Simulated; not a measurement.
# Ta2O5: random displacements, part 2 of 2

This session takes Ta2O5 and sets out to compute energies and forces of randomly disturbed cells.

DFT r2SCAN, scalar-relativistic, plane waves, PAW. The steps go on from the part before.

## Step 6: rms move = 0.456 Å

Input file input.yaml:

```yaml
crystal:
  lattice:
    - [3.8982504173, 0.0413686642, 0.0278308063]
    - [0.0435320214, 4.0173742428, -0.0190916715]
    - [0.0490174374, -0.0319544562, 6.8165805013]
  atoms:
    - { symbol: Ta, position: [0.5084024374, -0.0217902599, 0.5605518022] }
    - { symbol: Ta, position: [-0.0168651025, 0.0776049693, 0.0413327535] }
    - { symbol: O, position: [0.4985164198, 0.3242188618, 0.4750898411] }
    - { symbol: O, position: [0.0342660802, 0.0401601627, 0.6862966744] }
    - { symbol: O, position: [-0.138522269, 0.4928171172, -0.0317044853] }
    - { symbol: O, position: [0.5754872411, 0.0395652122, 0.0076153311] }
    - { symbol: O, position: [0.038715193, 0.0474239366, 0.260818083] }
basis:
  ecutwfc: 500
kpoints:
  mp_grid: { grid: [8, 8, 4] }
hamiltonian:
  xc: r2scan
scf:
  occupations: { method: gaussian, width: 0.05 }
output:
  forces: true
  stress: true
  eigenvalues: true
```

On the command line:

```console
$ dft run input.yaml --threads 2 --pin off --max-ram 5120MiB --backend cpu --events-out ev --progress --plain --runs-dir out
```

The program printed:

```text
[... 42 lines left out ...]
SCF 1 converged in 13 iterations: F = -22726.807569 eV  dr2 = 4.52e-8
SCF converged after 13 iterations
Free energy (F): -22726.807569 eV
Harris-Foulkes:  -22726.807569 eV  (|F-HF|=2.64e-8)
Internal energy: -22726.803073 eV  (E = F + TS)
E sigma→0 (E₀):  -22726.805321 eV
Entropy (-TS):   -0.004495 eV (-0.642 meV/atom)
Fermi energy:    7.377376 eV
--- Per-component energies (eV) ---
  E_band       = -640.422530
  E_kinetic    = 1626.317971
  E_local      = -4587.642626  (includes V_loc(G=0)·N_el)
  E_nonlocal   = 282.508775
  E_hartree    = 1693.125394
  E_xc         = -772.797769
  E_vxc        = -969.513899  (∫ρ·V_xc dr)
  E_paw        = -17654.830620  (= ΣΔE_a)
  E_vpaw       = -436.069978  (= ΣTr[D̂ρ^β])
  E_aug_tail   = 0.005392  (compensation charges beyond the density's cutoff)
  E_vtau       = 57.720143  (kinetic-family band-sum trace: ∫τ·v_τ [+ j·A + Jᵃ·Aᵃ] dr)
  E_ewald      = -3311.817327
  E_core_change = -1.672265  (= ΣΔE_core)
  E_smearing   = -0.004495  (= −TS)
  E_closure    = -0.000000  (closes the sum)
  Σ components = -22726.807569   (vs F -22726.807569, Δ=0.00e0)
--- Forces (eV/Å), atoms counted from 1 ---
  atom   1  Ta    -0.35786347   -13.93422277     8.05050257
  atom   2  Ta     9.07660507    -0.32818270   -22.74342537
  atom   3  O      0.31538258    16.67040850    -6.03590221
  atom   4  O      0.61917233    -1.93109013    -2.12356403
  atom   5  O      2.70913577     5.31657444    -0.13832583
  atom   6  O    -15.52402082    -3.23497022    -2.01607679
  atom   7  O      3.16161194    -2.55885256    25.00681841
  max |Σ_I F_I| component: 3.35e-4 eV/Å
--- Stress (GPa, compression-positive) ---
       10.820519       3.767391       7.432914
        3.767392      39.884678     -18.901149
        7.432914     -18.901138      50.740196
  P = ⅓ Tr σ = 33.8151 GPa (338.151 kbar)
--- Band table (eV; the first three rows and the last of 132) ---
  k-point 0: bands = ["-65.3218", "-60.9625", "-32.8091", "-31.1034", "-30.8486", "-28.9720", "-27.6830", "-26.9401", "-13.8676", "-12.6366", "-11.5052", "-10.7777", "-9.7176", "-0.7168", "-0.0698", "0.1548", "1.0323", "1.3726", "1.9917", "2.2563", "3.2163", "3.4749", "4.0269", "4.2247", "4.7779", "5.7198", "6.2045", "7.1828", "8.0080", "8.9450", "10.3912", "10.5223", "10.7679", "12.0583", "12.4753"]
  k-point 1: bands = ["-65.3218", "-60.9625", "-32.8091", "-31.1033", "-30.8486", "-28.9724", "-27.6831", "-26.9401", "-13.8628", "-12.6013", "-11.5417", "-10.8013", "-9.7145", "-0.7241", "-0.0596", "0.2726", "1.1180", "1.5117", "1.9357", "2.0991", "3.0712", "3.3283", "3.9886", "4.3997", "4.7698", "5.7444", "6.2085", "7.1693", "8.0094", "8.9549", "10.3183", "10.6045", "10.8387", "12.0426", "12.5803"]
  k-point 2: bands = ["-65.3218", "-60.9625", "-32.8090", "-31.1031", "-30.8486", "-28.9726", "-27.6831", "-26.9401", "-13.8580", "-12.5622", "-11.5833", "-10.8231", "-9.7117", "-0.7298", "-0.0518", "0.3790", "1.2972", "1.6569", "1.8502", "1.9821", "2.7061", "3.3549", "3.9866", "4.4733", "4.7581", "5.7729", "6.2110", "7.1569", "8.0525", "8.9670", "10.2148", "10.6862", "10.9255", "12.0264", "12.6579"]
  k-point 131: bands = ["-65.3205", "-60.9611", "-32.8485", "-31.1003", "-30.9090", "-28.9794", "-27.7874", "-26.9967", "-13.3795", "-12.2219", "-11.1258", "-10.0230", "-9.3938", "-0.8727", "-0.7785", "-0.4091", "0.7261", "1.1085", "1.9343", "2.0785", "2.4709", "2.6504", "3.3630", "3.6943", "4.4034", "4.9871", "6.2379", "7.2274", "7.4802", "8.0754", "9.3141", "11.1359", "11.8149", "12.8819", "13.5671"]
```

Run time: 53 s. Hardware: 2 threads of Intel Xeon Platinum 8488C (Sapphire Rapids), shared host; peak memory 0.86 GiB.

## Step 7: At rms move = 0.351 Å

Input file input.yaml:

```yaml
crystal:
  lattice:
    - [3.6229234883, 0.0193683878, -0.0466230954]
    - [0.0203812497, 3.8616748637, 0.0154355374]
    - [-0.0821156467, 0.0258350456, 6.2520735848]
  atoms:
    - { symbol: Ta, position: [0.527048499, -0.0587014535, 0.4814691548] }
    - { symbol: Ta, position: [0.0163870979, -0.0586477259, 0.0130324516] }
    - { symbol: O, position: [0.5669198305, 0.5225361524, 0.4520234343] }
    - { symbol: O, position: [0.0800391211, -0.0256198847, 0.6645701232] }
    - { symbol: O, position: [-0.0692705093, 0.5294068652, -0.0225139696] }
    - { symbol: O, position: [0.4603987637, 0.0540714153, 0.0579502984] }
    - { symbol: O, position: [-0.0815228029, 0.0369546312, 0.3534685072] }
basis:
  ecutwfc: 500
kpoints:
  mp_grid: { grid: [8, 8, 4] }
hamiltonian:
  xc: r2scan
scf:
  occupations: { method: gaussian, width: 0.05 }
output:
  forces: true
  stress: true
  eigenvalues: true
```

On the command line:

```console
$ dft run input.yaml --threads 2 --pin off --max-ram 5120MiB --backend cpu --events-out ev --progress --plain --runs-dir out
```

The program printed:

```text
Warning: RAYON_NUM_THREADS=2 ignored (pool sized by the plan → 2); use --threads N
[... 10 set-up lines as earlier in the session ...]
Crystal: 7 atoms, lattice volume = 87.451 Å³
Basis set: ecut = 500 eV, 2217 PW (Γ), exchange–correlation on 108×120×192 points (64 copies of the dense FFT grid, shifted against one another)
Bands: 35, of which v1, the nominal top of the filled ones, is band 28 counted from 1 (27 counted from 0)
[... 1 set-up line as earlier in the session ...]
Space group: P1 (ITA 1), of the structure as read, at distance tolerance 4.4e-5 Å
k-points: 132 of 256 (time reversal used)
[... 10 set-up lines as earlier in the session ...]
SCF iter   1: F=—  HF=-22733.287011 eV  |F-HF|=—  |Δ(HF+E_count)|=         —  Δρ=1.56e-2  dr2=2.30e-1  dr2_τ=8.09e-1  ethr=1.77e-3  ⟨swp⟩=6.4  Hψ=20160  notcnv=0
preconditioner: auto → Resta (q_TF=auto, 2.533 Å⁻¹)  ε∞=4.9  [insulator: Δε(μ)=2.804 eV  Ē_g=12.767 eV  σ=0.050 eV  W_gap=1.00  n_scr=20 (ndim 8)  ℏωp=25.1 eV  f_vac=0.088  D(μ)=0.00/eV (n_scr^D=0)  ε∞_Penn≈4.9]
SCF iter   2: F=—  HF=-22733.387120 eV  |F-HF|=—  |Δ(HF+E_count)|=   1.00e-1  Δρ=7.81e-3  dr2=2.79e-2  dr2_τ=9.92e-3  ethr=4.11e-4  ⟨swp⟩=2.0  Hψ=8890  notcnv=0  defer=243
SCF iter   3: F=—  HF=-22733.389492 eV  |F-HF|=—  |Δ(HF+E_count)|=   2.37e-3  Δρ=3.44e-3  dr2=8.27e-3  dr2_τ=6.50e-4  ethr=4.98e-5  ⟨swp⟩=1.9  Hψ=6256  notcnv=0  defer=111
automatic band count: iteration 3 solves 34 bands in place of 35: the levels show a gap, and the empty bands left out lie too high to hold charge; the band table lists the bands solved (type scf.n_extra_bands for more)
SCF iter   4: F=—  HF=-22733.389782 eV  |F-HF|=—  |Δ(HF+E_count)|=   2.90e-4  Δρ=9.45e-4  dr2=7.52e-4  dr2_τ=1.22e-4  ethr=1.48e-5  ⟨swp⟩=2.0  Hψ=6475  notcnv=0  defer=111
SCF iter   5: F=—  HF=-22733.389767 eV  |F-HF|=—  |Δ(HF+E_count)|=   1.52e-5  Δρ=4.07e-4  dr2=1.34e-4  dr2_τ=1.31e-5  ethr=1.34e-6  ⟨swp⟩=2.0  Hψ=6529  notcnv=0  defer=111
SCF iter   6: F=—  HF=-22733.389802 eV  |F-HF|=—  |Δ(HF+E_count)|=   3.50e-5  Δρ=1.23e-4  dr2=1.35e-5  dr2_τ=1.48e-6  ethr=2.39e-7  ⟨swp⟩=2.1  Hψ=6409  notcnv=0  defer=111
SCF iter   7: F=—  HF=-22733.389804 eV  |F-HF|=—  |Δ(HF+E_count)|=   2.47e-6  Δρ=5.86e-5  dr2=2.35e-6  dr2_τ=3.90e-7  ethr=2.42e-8  ⟨swp⟩=2.0  Hψ=6796  notcnv=0  defer=111
SCF iter   8: F=—  HF=-22733.389804 eV  |F-HF|=—  |Δ(HF+E_count)|=   1.84e-7  Δρ=1.35e-5  dr2=1.43e-7  dr2_τ=1.71e-8  ethr=4.19e-9  ⟨swp⟩=2.0  Hψ=6865  notcnv=0  defer=111
SCF iter   9: F=-22733.389804 eV  HF=-22733.389804 eV  |F-HF|=1.35e-9  |Δ(HF+E_count)|=   9.88e-8  Δρ=3.33e-6  dr2=9.40e-9  dr2_τ=1.24e-9  ethr=1.79e-10  ⟨swp⟩=7.2  Hψ=16975  notcnv=0
SCF 1 converged in 9 iterations: F = -22733.389804 eV  dr2 = 9.40e-9
SCF converged after 9 iterations
Free energy (F): -22733.389804 eV
Harris-Foulkes:  -22733.389804 eV  (|F-HF|=1.35e-9)
Internal energy: -22733.389804 eV  (E = F + TS)
E sigma→0 (E₀):  -22733.389804 eV
Fermi energy:    9.996247 eV
--- Per-component energies (eV) ---
  E_band       = -507.877397
  E_kinetic    = 1632.101128
  E_local      = -3913.863334  (includes V_loc(G=0)·N_el)
  E_nonlocal   = 276.378722
  E_hartree    = 1424.707962
  E_xc         = -777.185514
  E_vxc        = -974.310873  (∫ρ·V_xc dr)
  E_paw        = -17653.182893  (= ΣΔE_a)
  E_vpaw       = -434.338919  (= ΣTr[D̂ρ^β])
  E_aug_tail   = 0.005361  (compensation charges beyond the density's cutoff)
  E_vtau       = 56.734056  (kinetic-family band-sum trace: ∫τ·v_τ [+ j·A + Jᵃ·Aᵃ] dr)
  E_ewald      = -3720.678972
  E_core_change = -1.672265  (= ΣΔE_core)
  E_smearing   = -0.000000  (= −TS)
  E_closure    = 0.000000  (closes the sum)
  Σ components = -22733.389804   (vs F -22733.389804, Δ=0.00e0)
--- Forces (eV/Å), atoms counted from 1 ---
  atom   1  Ta    -6.14339528     6.34754782     4.25511337
  atom   2  Ta    -6.64533745     8.10291398    -2.29424229
  atom   3  O     -1.09414642    -7.70283590    -0.46826005
  atom   4  O     -1.23882536     0.08830625     6.34024927
  atom   5  O     -0.70207364    -8.86220273    -0.61878986
  atom   6  O      6.75159893     0.77764653     1.61129281
  atom   7  O      9.07221920     1.24850198    -8.82533785
  max |Σ_I F_I| component: 1.22e-4 eV/Å
--- Stress (GPa, compression-positive) ---
       38.218331      10.860143      -1.546227
       10.860160      57.481598       2.072436
       -1.546226       2.072427      17.744584
  P = ⅓ Tr σ = 37.8148 GPa (378.148 kbar)
--- Band table (eV; the first three rows and the last of 132) ---
  k-point 0: bands = ["-60.7229", "-60.3397", "-27.2904", "-27.1373", "-27.0686", "-26.6976", "-26.5442", "-26.2166", "-11.3993", "-10.8037", "-9.9765", "-9.4380", "-8.2280", "2.0793", "2.8874", "4.0122", "4.1980", "4.4098", "5.0970", "5.2992", "5.7874", "5.9935", "6.2608", "6.4455", "6.5806", "6.7712", "7.4523", "8.6863", "11.3062", "12.5561", "12.6449", "13.3746", "14.5740", "14.9898"]
  k-point 1: bands = ["-60.7229", "-60.3397", "-27.2903", "-27.1362", "-27.0659", "-26.6951", "-26.5455", "-26.2229", "-11.3179", "-10.8355", "-9.9689", "-9.4372", "-8.3374", "2.2988", "2.9936", "3.9178", "4.1366", "4.5815", "5.1491", "5.3042", "5.7156", "5.8503", "6.1833", "6.4105", "6.5764", "6.9163", "7.4746", "8.1709", "11.5622", "12.4101", "12.7403", "13.3396", "14.4578", "15.4746"]
  k-point 2: bands = ["-60.7229", "-60.3397", "-27.2903", "-27.1352", "-27.0630", "-26.6924", "-26.5470", "-26.2293", "-11.2155", "-10.8866", "-9.9597", "-9.4360", "-8.4493", "2.5094", "3.1384", "3.8511", "4.0632", "4.8519", "5.0707", "5.3306", "5.5602", "5.8284", "6.1144", "6.4140", "6.6793", "6.8413", "7.4953", "7.6866", "11.8701", "12.2236", "12.7631", "13.4104", "14.4138", "15.6021"]
  k-point 131: bands = ["-60.7189", "-60.3354", "-27.4098", "-27.2987", "-27.1901", "-26.7654", "-26.6953", "-26.2179", "-9.8308", "-9.4511", "-9.0873", "-8.7296", "-8.4147", "2.1423", "2.2324", "2.3428", "2.6814", "3.1867", "3.5087", "4.0617", "4.4950", "4.5489", "5.1649", "6.3476", "7.2105", "7.4572", "7.5028", "8.0291", "12.1173", "13.1713", "13.7362", "14.6080", "14.8649", "15.4954"]
```

Wall time 35 s (2 threads of Intel Xeon Platinum 8488C (Sapphire Rapids), shared host); peak memory 0.78 GiB.

## Step 8: All points together

All points in order; energies are free energies above the reference cell:

| rms move (Å) | ΔE (meV/atom) | largest force (eV/Å) | shortest distance (Å) | pressure (GPa) | gap on the mesh (eV) |
| --- | --- | --- | --- | --- | --- |
| 0.000 | 0.0 | 0.00 | 1.83 | 0.0 | 0.64 |
| 0.189 | 38.0 | 6.10 | 1.69 | 15.6 | 2.66 |
| 0.269 | 857.4 | 26.01 | 1.47 | 48.8 | 2.72 |
| 0.351 | 630.4 | 12.72 | 1.63 | 37.8 | 2.62 |
| 0.456 | 1570.8 | 25.34 | 1.51 | 33.8 | 0.00 |

Where the gap reads zero, the mesh chosen for the insulator is on the coarse side.

## Step 9: Summary of results

This closing draws on all 2 parts.

```
      quantity                                      value
costliest cell  1570.8 meV/atom at an rms move of 0.456 Å
```

What this shows: The cost runs from 38.0 to 1570.8 meV/atom. Energy over the square of the rms move lies between 1.1 and 11.9 eV/Å² per atom; a harmonic solid under isotropic random moves would keep it roughly constant, while strain and close contacts change it. The gap on the mesh, 0.64 eV at the start, reads zero at rms move = 0.456. Spin-orbit coupling is left out, which matters for the bands of Ta. Where forces pass 15 eV/Å atoms stand far too close, the PAW spheres overlap strongly and those numbers are rough.
